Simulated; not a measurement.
# SbTe2O: from a guess to a relaxed structure, part 2 of 3

Aim: relax a trial structure of SbTe2O and see where it ends.

DFT PBE, scalar-relativistic, plane waves, PAW. Earlier steps stand in the parts before.

## 3. Rough relaxation on the coarse mesh

File input.yaml:

```yaml
crystal:
  lattice:
    - [0.0, 4.50317229, 4.50317229]
    - [4.50317229, 0.0, 4.50317229]
    - [4.50317229, 4.50317229, 0.0]
  atoms:
    - { symbol: Sb, position: [0.25, 0.25, 0.25] }
    - { symbol: Sb, position: [0.0, 0.0, 0.0] }
    - { symbol: Te, position: [0.625, 0.625, 0.125] }
    - { symbol: Te, position: [0.625, 0.125, 0.625] }
    - { symbol: Te, position: [0.625, 0.625, 0.625] }
    - { symbol: Te, position: [0.125, 0.625, 0.625] }
    - { symbol: O, position: [0.5, 0.5, 0.5] }
    - { symbol: O, position: [0.75, 0.75, 0.75] }
basis:
  ecutwfc: 420
kpoints:
  mp_grid: { grid: [4, 4, 4] }
hamiltonian:
  xc: pbe
scf:
  occupations: { method: gaussian, width: 0.1 }
  lower_state_search: "off"
output:
  forces: true
  stress: true
  eigenvalues: true
relax:
  adjacent_minimum: "off"
  f_tol: 0.04
  max_steps: 70
  cell: { stress_tol: 0.4 }
```

Command:

```
$ dft run input.yaml --threads 1 --pin off --max-ram 2560MiB --backend cpu --events-out ev --progress --plain --runs-dir out
```

Output:

```text
Warning: RAYON_NUM_THREADS=1 ignored (pool sized by the plan → 1); use --threads N
Engine: dft, x86_64-unknown-linux-gnu
Pseudopotentials: kind: paw
Pseudopotential: Sb, paw, valence charge 15, recommended cutoff 420 eV (normal), Sb.paw
Pseudopotential: Te, paw, valence charge 16, recommended cutoff 420 eV (normal), Te.paw
Pseudopotential: O, paw, valence charge 6, recommended cutoff 420 eV (normal), O.paw
Functional definition: PBE
  parameter kappa = 0.804
  parameter beta = 0.06672455060314922
  exchange = pbe_x(kappa = kappa, mu = beta*pi^2/3)
  correlation = pbe_c(beta = beta)
Crystal: 8 atoms, lattice volume = 182.636 Å³
Basis set: ecut = 420 eV, 3527 PW (Γ), exchange–correlation on 90×90×90 points (8 copies of the dense FFT grid, shifted against one another)
Bands: 64, of which v1, the nominal top of the filled ones, is band 53 counted from 1 (52 counted from 0)
Symmetry: 48 space group operations
Space group: Fd-3m (ITA 227), of the structure as read, at distance tolerance 5.7e-5 Å
k-points: 8 of 64
Non-local potential: Sb, projectors of the file, l = 0: 2, l = 1: 2, l = 2: 2, l = 3: 2
Non-local potential: Te, projectors of the file, l = 0: 2, l = 1: 2, l = 2: 2, l = 3: 2
Non-local potential: O, projectors of the file, l = 0: 2, l = 1: 2, l = 2: 1
PAW form: soft (Blöchl's): semilocal exchange-correlation on the pseudo side does not see the compensation charge
PAW one-centre angular grid: Sb, 590 points (default); XC on 64 Gauss nodes
PAW one-centre angular grid: Te, 590 points (default); XC on 64 Gauss nodes
PAW one-centre angular grid: O, 110 points (default); XC on 64 Gauss nodes
Initial density: superposition of atomic densities (neutral atoms: chi_scale 0, normalization atom), corrected by the library's trained network
Initial wavefunctions: pseudopotential atomic-orbital guess
Functional: x = pbe(κ = 0.804, μ = 0.2195149727645171), c = pbe(β = 0.06672455060314922)
SCF iter   1: F=—  HF=-42010.597902 eV  |F-HF|=—  |Δ(HF+E_count)|=         —  Δρ=1.28e-2  dr2=1.08e0  ethr=1.77e-3  ⟨swp⟩=7.6  Hψ=2172  notcnv=0  defer=3
preconditioner: auto → Kerker (q_TF=auto, 2.492 Å⁻¹)  [metal: Δε(μ)=0.099 eV  Ē_g=9.448 eV  σ=0.100 eV  W_gap=0.42  n_scr=58 (ndim 8)  ℏωp=17.8 eV  f_vac=0.000  D(μ)=9.94/eV (n_scr^D=112)]
SCF iter   2: F=—  HF=-42010.456789 eV  |F-HF|=—  |Δ(HF+E_count)|=   1.41e-1  Δρ=4.06e-3  dr2=1.11e-1  ethr=1.02e-3  ⟨swp⟩=1.9  Hψ=620  notcnv=0  defer=36
preconditioner: auto → Resta (q_TF=auto, 2.492 Å⁻¹)  ε∞=4.6  [insulator: Δε(μ)=0.112 eV  Ē_g=9.439 eV  σ=0.100 eV  W_gap=0.57  n_scr=58 (ndim 8)  ℏωp=17.8 eV  f_vac=0.000  D(μ)=10.72/eV (n_scr^D=112)  ε∞_Penn≈4.6]
SCF iter   3: F=—  HF=-42010.443764 eV  |F-HF|=—  |Δ(HF+E_count)|=   1.30e-2  Δρ=1.17e-3  dr2=2.42e-3  ethr=1.05e-4  ⟨swp⟩=1.8  Hψ=492  notcnv=0  defer=36
SCF iter   4: F=—  HF=-42010.444725 eV  |F-HF|=—  |Δ(HF+E_count)|=   9.61e-4  Δρ=4.23e-4  dr2=2.42e-4  ethr=2.28e-6  ⟨swp⟩=2.1  Hψ=634  notcnv=0  defer=36
SCF iter   5: F=—  HF=-42010.444839 eV  |F-HF|=—  |Δ(HF+E_count)|=   1.14e-4  Δρ=4.87e-5  dr2=4.24e-6  ethr=2.28e-7  ⟨swp⟩=2.0  Hψ=626  notcnv=0  defer=36
SCF iter   6: F=—  HF=-42010.444880 eV  |F-HF|=—  |Δ(HF+E_count)|=   4.11e-5  Δρ=1.46e-5  dr2=3.76e-7  ethr=4.00e-9  ⟨swp⟩=2.0  Hψ=743  notcnv=0  defer=36
SCF iter   7: F=-42010.444880 eV  HF=-42010.444880 eV  |F-HF|=1.73e-8  |Δ(HF+E_count)|=   1.29e-7  Δρ=3.49e-6  dr2=4.02e-8  ethr=9.43e-11  ⟨swp⟩=12.1  Hψ=2260  notcnv=0
SCF 1 converged in 7 iterations: F = -42010.444880 eV  dr2 = 4.02e-8
relax step   1: F+E_penalty+E_count = -42010.44488035 eV  Δ(F+E_penalty+E_count) = +0.000e0 eV  max|allowed force component| = 9.830e-18 eV/Å  Δτ_max = 0.0000 Å  P = +26.500 GPa  Ω = 182.636 Å³  (7 SCF iters, dr2 threshold 1.00e-7 eV, accepted)
Crystal: 8 atoms, lattice volume = 210.669 Å³
Basis set: ecut = 420 eV, 4111 PW (Γ), exchange–correlation on 90×90×90 points (8 copies of the dense FFT grid, shifted against one another)
Initial density: handed on by an earlier stage of this run
Initial wavefunctions: those handed on with the density
iter 1 solved again at ethr=1.39e-3 eV; its pass at ethr=3.10e-3 eV (dr2=1.48e0 eV) is discarded
SCF iter   1: F=—  HF=-42013.652052 eV  |F-HF|=—  |Δ(HF+E_count)|=         —  Δρ=1.45e-2  dr2=1.47e0  ethr=1.39e-3  ⟨swp⟩=1.4  Hψ=2700  notcnv=0
preconditioner: auto → Kerker (q_TF=auto, 2.433 Å⁻¹)  [metal: Δε(μ)=0.028 eV  Ē_g=8.651 eV  σ=0.100 eV  W_gap=0.16  n_scr=58 (ndim 8)  ℏωp=16.6 eV  f_vac=0.000  D(μ)=9.56/eV (n_scr^D=64)]
SCF iter   2: F=—  HF=-42013.512739 eV  |F-HF|=—  |Δ(HF+E_count)|=   1.39e-1  Δρ=7.63e-3  dr2=5.26e-1  ethr=1.38e-3  ⟨swp⟩=2.0  Hψ=542  notcnv=0
SCF iter   3: F=—  HF=-42013.449999 eV  |F-HF|=—  |Δ(HF+E_count)|=   6.27e-2  Δρ=2.11e-3  dr2=1.71e-2  ethr=4.96e-4  ⟨swp⟩=2.1  Hψ=569  notcnv=0
SCF iter   4: F=—  HF=-42013.448206 eV  |F-HF|=—  |Δ(HF+E_count)|=   1.79e-3  Δρ=6.16e-4  dr2=2.88e-3  ethr=1.61e-5  ⟨swp⟩=2.0  Hψ=664  notcnv=0
SCF iter   5: F=—  HF=-42013.447759 eV  |F-HF|=—  |Δ(HF+E_count)|=   4.47e-4  Δρ=2.29e-4  dr2=1.98e-4  ethr=2.71e-6  ⟨swp⟩=2.0  Hψ=626  notcnv=0
SCF iter   6: F=—  HF=-42013.447794 eV  |F-HF|=—  |Δ(HF+E_count)|=   3.45e-5  Δρ=7.90e-5  dr2=3.09e-5  ethr=1.87e-7  ⟨swp⟩=2.0  Hψ=665  notcnv=0  defer=2
SCF iter   7: F=—  HF=-42013.447791 eV  |F-HF|=—  |Δ(HF+E_count)|=   2.77e-6  Δρ=1.88e-5  dr2=1.49e-6  ethr=2.92e-8  ⟨swp⟩=2.0  Hψ=590  notcnv=0  defer=2
SCF iter   8: F=-42013.447791 eV  HF=-42013.447791 eV  |F-HF|=1.93e-7  |Δ(HF+E_count)|=   3.22e-8  Δρ=7.00e-6  dr2=2.41e-7  ethr=7.55e-10  ⟨swp⟩=10.6  Hψ=2167  notcnv=0
SCF 2 converged in 8 iterations: F = -42013.447791 eV  dr2 = 2.41e-7
relax step   2: F+E_penalty+E_count = -42013.44779072 eV  Δ(F+E_penalty+E_count) = -3.003e0 eV  max|allowed force component| = 3.448e-17 eV/Å  Δτ_max = 0.0000 Å  P = +9.867 GPa  Ω = 210.669 Å³  energy of the carried Pulay correction = -2.446e-2 eV  (8 SCF iters, dr2 threshold 8.00e-7 eV, accepted)
Crystal: 8 atoms, lattice volume = 231.710 Å³
Basis set: ecut = 420 eV, 4573 PW (Γ), exchange–correlation on 90×90×90 points (8 copies of the dense FFT grid, shifted against one another)
iter 1 solved again at ethr=6.62e-4 eV; its pass at ethr=3.10e-3 eV (dr2=7.02e-1 eV) is discarded
SCF iter   1: F=—  HF=-42014.294403 eV  |F-HF|=—  |Δ(HF+E_count)|=         —  Δρ=8.36e-3  dr2=6.97e-1  ethr=6.62e-4  ⟨swp⟩=1.8  Hψ=2735  notcnv=0
preconditioner: auto → Kerker (q_TF=auto, 2.395 Å⁻¹)  [metal: Δε(μ)=0.015 eV  Ē_g=8.113 eV  σ=0.100 eV  W_gap=0.08  n_scr=58 (ndim 8)  ℏωp=15.8 eV  f_vac=0.000  D(μ)=12.18/eV (n_scr^D=112)]
SCF iter   2: F=—  HF=-42014.240234 eV  |F-HF|=—  |Δ(HF+E_count)|=   5.42e-2  Δρ=4.45e-3  dr2=2.35e-1  ethr=6.57e-4  ⟨swp⟩=1.0  Hψ=512  notcnv=0
SCF iter   3: F=—  HF=-42014.214810 eV  |F-HF|=—  |Δ(HF+E_count)|=   2.54e-2  Δρ=1.26e-3  dr2=7.80e-3  ethr=2.22e-4  ⟨swp⟩=1.0  Hψ=512  notcnv=0
SCF iter   4: F=—  HF=-42014.213804 eV  |F-HF|=—  |Δ(HF+E_count)|=   1.01e-3  Δρ=3.19e-4  dr2=6.65e-4  ethr=7.36e-6  ⟨swp⟩=2.0  Hψ=673  notcnv=0
SCF iter   5: F=—  HF=-42014.213799 eV  |F-HF|=—  |Δ(HF+E_count)|=   5.23e-6  Δρ=1.24e-4  dr2=5.34e-5  ethr=6.27e-7  ⟨swp⟩=2.6  Hψ=776  notcnv=0
SCF iter   6: F=—  HF=-42014.213807 eV  |F-HF|=—  |Δ(HF+E_count)|=   8.58e-6  Δρ=4.10e-5  dr2=1.05e-5  ethr=5.04e-8  ⟨swp⟩=2.0  Hψ=646  notcnv=0
SCF iter   7: F=-42014.213807 eV  HF=-42014.213807 eV  |F-HF|=9.95e-8  |Δ(HF+E_count)|=   3.41e-7  Δρ=1.27e-5  dr2=3.52e-7  ethr=7.55e-10  ⟨swp⟩=7.0  Hψ=2373  notcnv=0
SCF 3 converged in 7 iterations: F = -42014.213807 eV  dr2 = 3.52e-7
relax step   3: F+E_penalty+E_count = -42014.21380685 eV  Δ(F+E_penalty+E_count) = -7.660e-1 eV  max|allowed force component| = 4.452e-17 eV/Å  Δτ_max = 0.0000 Å  P = +2.553 GPa  Ω = 231.710 Å³  energy of the carried Pulay correction = -4.066e-2 eV  (7 SCF iters, dr2 threshold 8.00e-7 eV, accepted)
[... 12 lines left out ...]
relax step   4: F+E_penalty+E_count = -42014.28247411 eV  Δ(F+E_penalty+E_count) = -6.867e-2 eV  max|allowed force component| = 3.079e-17 eV/Å  Δτ_max = 0.0000 Å  P = +0.361 GPa  Ω = 240.071 Å³  energy of the carried Pulay correction = -4.666e-2 eV  (7 SCF iters, dr2 threshold 8.00e-7 eV, accepted)
[... 12 lines left out ...]
relax step   5: F+E_penalty+E_count = -42014.46763610 eV  Δ(F+E_penalty+E_count) = -1.852e-1 eV  max|allowed force component| = 3.928e-17 eV/Å  Δτ_max = 0.0000 Å  P = +1.410 GPa  Ω = 240.071 Å³  stress off target by 1.41e0 GPa  SCF on the basis re-selected at this cell (its energy is not comparable with the rows above)  (7 SCF iters)
[... 12 lines left out ...]
relax step   6: F+E_penalty+E_count = -42014.49369600 eV  Δ(F+E_penalty+E_count) = -2.606e-2 eV  max|allowed force component| = 3.123e-17 eV/Å  Δτ_max = 0.0000 Å  P = +0.204 GPa  Ω = 246.274 Å³  energy of the carried Pulay correction = -4.623e-3 eV  (6 SCF iters, dr2 threshold 8.00e-7 eV, accepted)
iter 1 solved again at ethr=2.12e-7 eV; its pass at ethr=3.10e-3 eV (dr2=2.25e-4 eV) is discarded
SCF iter   1: F=—  HF=-42014.496025 eV  |F-HF|=—  |Δ(HF+E_count)|=         —  Δρ=2.42e-4  dr2=5.83e-6  ethr=2.12e-7  ⟨swp⟩=3.0  Hψ=3463  notcnv=0
preconditioner: auto → Kerker (q_TF=auto, 2.371 Å⁻¹)  [metal: Δε(μ)=0.054 eV  Ē_g=7.761 eV  σ=0.100 eV  W_gap=0.29  n_scr=58 (ndim 8)  ℏωp=15.3 eV  f_vac=0.000  D(μ)=15.70/eV (n_scr^D=168)]
SCF iter   2: F=—  HF=-42014.497479 eV  |F-HF|=—  |Δ(HF+E_count)|=   1.45e-3  Δρ=1.22e-4  dr2=1.38e-6  ethr=5.50e-9  ⟨swp⟩=2.0  Hψ=687  notcnv=0
SCF iter   3: F=—  HF=-42014.497998 eV  |F-HF|=—  |Δ(HF+E_count)|=   5.18e-4  Δρ=1.06e-5  dr2=6.96e-8  ethr=1.31e-9  ⟨swp⟩=2.0  Hψ=698  notcnv=0
SCF iter   4: F=—  HF=-42014.498001 eV  |F-HF|=—  |Δ(HF+E_count)|=   3.05e-6  Δρ=1.89e-6  dr2=1.48e-8  ethr=6.57e-11  ⟨swp⟩=2.0  Hψ=611  notcnv=0
iter 5 did not close the SCF: its close was put off for the readings that it lacked (scf_convergence_deferred on its scf_iter line)
SCF iter   5: F=-42014.498001 eV  HF=-42014.498001 eV  |F-HF|=1.75e-10  |Δ(HF+E_count)|=   3.89e-8  Δρ=5.36e-7  dr2=1.45e-9  ethr=1.39e-11  ⟨swp⟩=2.0  Hψ=653  notcnv=0
SCF iter   6: F=-42014.498001 eV  HF=-42014.498001 eV  |F-HF|=7.28e-11  |Δ(HF+E_count)|=  1.89e-10  Δρ=1.19e-7  dr2=1.17e-10  ethr=1.36e-12  ⟨swp⟩=4.5  Hψ=1986  notcnv=0
SCF 7 converged in 6 iterations: F = -42014.498001 eV  dr2 = 1.17e-10
relax step   7: F+E_penalty+E_count = -42014.49800079 eV  Δ(F+E_penalty+E_count) = -4.305e-3 eV  max|allowed force component| = 3.151e-17 eV/Å  Δτ_max = 0.0000 Å  P = +0.205 GPa  Ω = 246.274 Å³  stress off target by 2.05e-1 GPa  SCF on the basis re-selected at this cell (its energy is not comparable with the rows above)  (6 SCF iters)
basis re-selected at this cell: Δ(F+E_penalty+E_count) = -4.305e-3 eV, ΔP = +0.001 GPa vs the last step (what re-selecting the basis moved, of the pressure what is left beyond the Pulay correction that the steps carried, after the strain that the cell walked since its last selection, with what the two solves' SCF thresholds leave and, on support functions, any second-order correction that the steps lacked; it is no measure of the basis error at this ecutwfc). This SCF's stress stands 2.05e-1 GPa from its target on what of the cell is left free (relax.cell.stress_tol is 4.00e-1 GPa) and its largest allowed force component is 3.15e-17 eV/Å (relax.f_tol is 4.00e-2 eV/Å): within both
SCF converged after 6 iterations
Free energy (F): -42014.498001 eV
Harris-Foulkes:  -42014.498001 eV  (|F-HF|=7.28e-11)
Internal energy: -42014.419502 eV  (E = F + TS)
E sigma→0 (E₀):  -42014.458751 eV
Entropy (-TS):   -0.078499 eV (-9.812 meV/atom)
Fermi energy:    7.010047 eV
--- Per-component energies (eV) ---
  E_band       = -1646.419989
  E_kinetic    = 1477.011853
  E_local      = -10631.760517  (includes V_loc(G=0)·N_el)
  E_nonlocal   = -425.304684
  E_hartree    = 5644.559950
  E_xc         = -913.500841
  E_vxc        = -786.016860  (∫ρ·V_xc dr)
  E_paw        = -28110.032471  (= ΣΔE_a)
  E_vpaw       = -2569.473232  (= ΣTr[D̂ρ^β])
  E_aug_tail   = 0.004199  (compensation charges beyond the density's cutoff)
  E_ewald      = -9055.396990
  E_smearing   = -0.078499  (= −TS)
  E_closure    = 0.000000  (closes the sum)
  Σ components = -42014.498001   (vs F -42014.498001, Δ=0.00e0)
--- Forces (eV/Å), atoms counted from 1 ---
  atom   1  Sb    -0.00000000    -0.00000000     0.00000000
  atom   2  Sb     0.00000000     0.00000000     0.00000000
  atom   3  Te     0.00000000     0.00000000     0.00000000
  atom   4  Te     0.00000000     0.00000000     0.00000000
  atom   5  Te     0.00000000     0.00000000    -0.00000000
  atom   6  Te    -0.00000000    -0.00000000    -0.00000000
  atom   7  O     -0.00000000    -0.00000000    -0.00000000
  atom   8  O      0.00000000     0.00000000     0.00000000
  max |Σ_I F_I| component: 6.94e-18 eV/Å
--- Stress (GPa, compression-positive) ---
        0.204828       0.000000       0.000000
        0.000000       0.204828       0.000000
        0.000000       0.000000       0.204828
  P = ⅓ Tr σ = 0.2048 GPa (2.048 kbar)
--- Band table (eV; the first three rows and the last of 8) ---
  k-point 0: bands = ["-30.5954", "-30.5485", "-30.5485", "-30.5485", "-30.4606", "-30.4606", "-30.4584", "-30.4584", "-30.4584", "-30.4410", "-30.4410", "-30.4410", "-30.1436", "-30.1436", "-30.1436", "-30.1422", "-30.1422", "-30.1388", "-30.1388", "-30.1388", "-22.5146", "-22.5146", "-22.5146", "-22.5139", "-22.5139", "-22.5129", "-22.5129", "-22.5127", "-22.5127", "-22.5127", "-13.8449", "-13.7132", "-4.5489", "-4.5489", "-4.5489", "-3.2238", "-1.4745", "-1.2891", "-0.8078", "-0.8078", "-0.8078", "3.4797", "3.4797", "3.4797", "4.2879", "4.2879", "4.5970", "4.5970", "4.5970", "5.7678", "5.7678", "5.7678", "6.9787", "7.4758", "7.4758", "7.4758", "8.2974", "8.2974", "8.2974", "11.6027", "11.6027", "11.6027", "12.6743", "12.7237"]
  k-point 1: bands = ["-30.5904", "-30.5531", "-30.5483", "-30.5483", "-30.4599", "-30.4599", "-30.4589", "-30.4567", "-30.4567", "-30.4435", "-30.4435", "-30.4409", "-30.1436", "-30.1432", "-30.1432", "-30.1420", "-30.1420", "-30.1394", "-30.1394", "-30.1388", "-22.5147", "-22.5147", "-22.5145", "-22.5138", "-22.5138", "-22.5131", "-22.5131", "-22.5128", "-22.5126", "-22.5126", "-13.8310", "-13.7270", "-4.5664", "-4.5664", "-4.4740", "-3.3876", "-1.6409", "-1.3746", "-0.7338", "-0.7338", "-0.2264", "2.8060", "3.3569", "3.3569", "4.1300", "4.1300", "4.7641", "4.7841", "4.7841", "6.3057", "6.3057", "6.3843", "6.9026", "6.9026", "7.2677", "7.4900", "7.7468", "8.1201", "8.1201", "11.0159", "11.5682", "11.5682", "13.0040", "13.0040"]
  k-point 2: bands = ["-30.5836", "-30.5594", "-30.5481", "-30.5481", "-30.4597", "-30.4597", "-30.4594", "-30.4528", "-30.4528", "-30.4478", "-30.4478", "-30.4409", "-30.1436", "-30.1428", "-30.1428", "-30.1415", "-30.1415", "-30.1403", "-30.1403", "-30.1388", "-22.5147", "-22.5147", "-22.5143", "-22.5137", "-22.5137", "-22.5132", "-22.5132", "-22.5129", "-22.5125", "-22.5125", "-13.8118", "-13.7461", "-4.5835", "-4.5835", "-4.3907", "-3.5274", "-1.7644", "-1.4719", "-0.6583", "-0.6583", "0.5675", "1.9148", "3.2807", "3.2807", "3.9317", "3.9317", "5.1733", "5.1733", "5.3742", "6.0692", "6.2346", "6.2346", "6.9599", "6.9599", "7.1757", "7.5043", "7.8058", "7.8058", "8.5669", "10.2254", "11.5422", "11.5422", "11.9774", "12.7292"]
  k-point 7: bands = ["-30.5716", "-30.5716", "-30.5476", "-30.5476", "-30.4599", "-30.4599", "-30.4551", "-30.4551", "-30.4502", "-30.4502", "-30.4456", "-30.4456", "-30.1431", "-30.1431", "-30.1419", "-30.1419", "-30.1410", "-30.1410", "-30.1398", "-30.1398", "-22.5148", "-22.5148", "-22.5137", "-22.5137", "-22.5134", "-22.5134", "-22.5133", "-22.5133", "-22.5124", "-22.5124", "-13.7790", "-13.7790", "-4.6316", "-4.6316", "-3.9662", "-3.9662", "-1.6728", "-1.6728", "-0.4921", "-0.4921", "1.2171", "1.2171", "3.0714", "3.0714", "4.3701", "4.3701", "4.7543", "4.7543", "5.6741", "5.6741", "6.2359", "6.2359", "7.1492", "7.1492", "7.5062", "7.5062", "7.6105", "7.6105", "9.4095", "9.4095", "11.3902", "11.3902", "12.8458", "12.8458"]
--- Relaxed structure (5 steps of the walk, 5 accepted, 2 SCFs on fresh bases) ---
  F+E_penalty+E_count = -42014.49800079 eV   max|allowed force component| = 3.151e-17 eV/Å   (the final SCF, on the basis selected at the relaxed cell)
  cell:  # Å, volume = 246.2735 Å³
    - [-2.4011940800852643e-33, 4.975032448708297, 4.975032448708297]
    - [4.975032448708297, -1.4649193636253066e-34, 4.975032448708297]
    - [4.975032448708297, 4.975032448708297, 2.2292252643918204e-33]
  atoms:
    - { symbol: Sb, position: [0.25, 0.25, 0.25] }
    - { symbol: Sb, position: [-5.686454978551974e-34, 7.948722987013255e-34, 2.9707657914445805e-34] }
    - { symbol: Te, position: [0.625, 0.625, 0.1250000000000001] }
    - { symbol: Te, position: [0.625, 0.1250000000000001, 0.625] }
    - { symbol: Te, position: [0.625, 0.625, 0.625] }
    - { symbol: Te, position: [0.1250000000000001, 0.625, 0.625] }
    - { symbol: O, position: [0.5, 0.5, 0.5] }
    - { symbol: O, position: [0.7499999999999999, 0.7499999999999999, 0.7499999999999999] }
```

Wall time 24 s (1 thread of AMD EPYC 9R45 (Zen 5), shared host); peak memory 0.61 GiB.

Step by step:

```csv
step,E - E(step 1) (eV/cell),largest force component (eV/Å),pressure (GPa),volume (Å³)
1,0.0000,0.0000,26.50,182.64
2,-3.0029,0.0000,9.87,210.67
3,-3.7689,0.0000,2.55,231.71
4,-3.8376,0.0000,0.36,240.07
5,-4.0228,0.0000,1.41,240.07
6,-4.0488,0.0000,0.20,246.27
7,-4.0531,0.0000,0.20,246.27
```

Step 1 is the start. Steps 5, 7 each repeat the geometry before them on a plane-wave basis chosen anew, so the energy can jump there without any move.

Lengths and angles in the start's conventional setting:

|  | before | after | change |
| --- | --- | --- | --- |
| a (Å) | 9.006 | 9.950 | +10.5 % |
| b (Å) | 9.006 | 9.950 | +10.5 % |
| c (Å) | 9.006 | 9.950 | +10.5 % |
| volume (Å³/atom) | 22.83 | 30.78 | +34.8 % |
| shortest distance (Å) | 1.950 | 2.154 | +10.5 % |
| space group (0.01 Å) | Fd-3m | Fd-3m | same |

Forces and stress were held to the start's 48 operations: a distortion of lower symmetry was not tested.

(Part 2 of 3 ends here.)
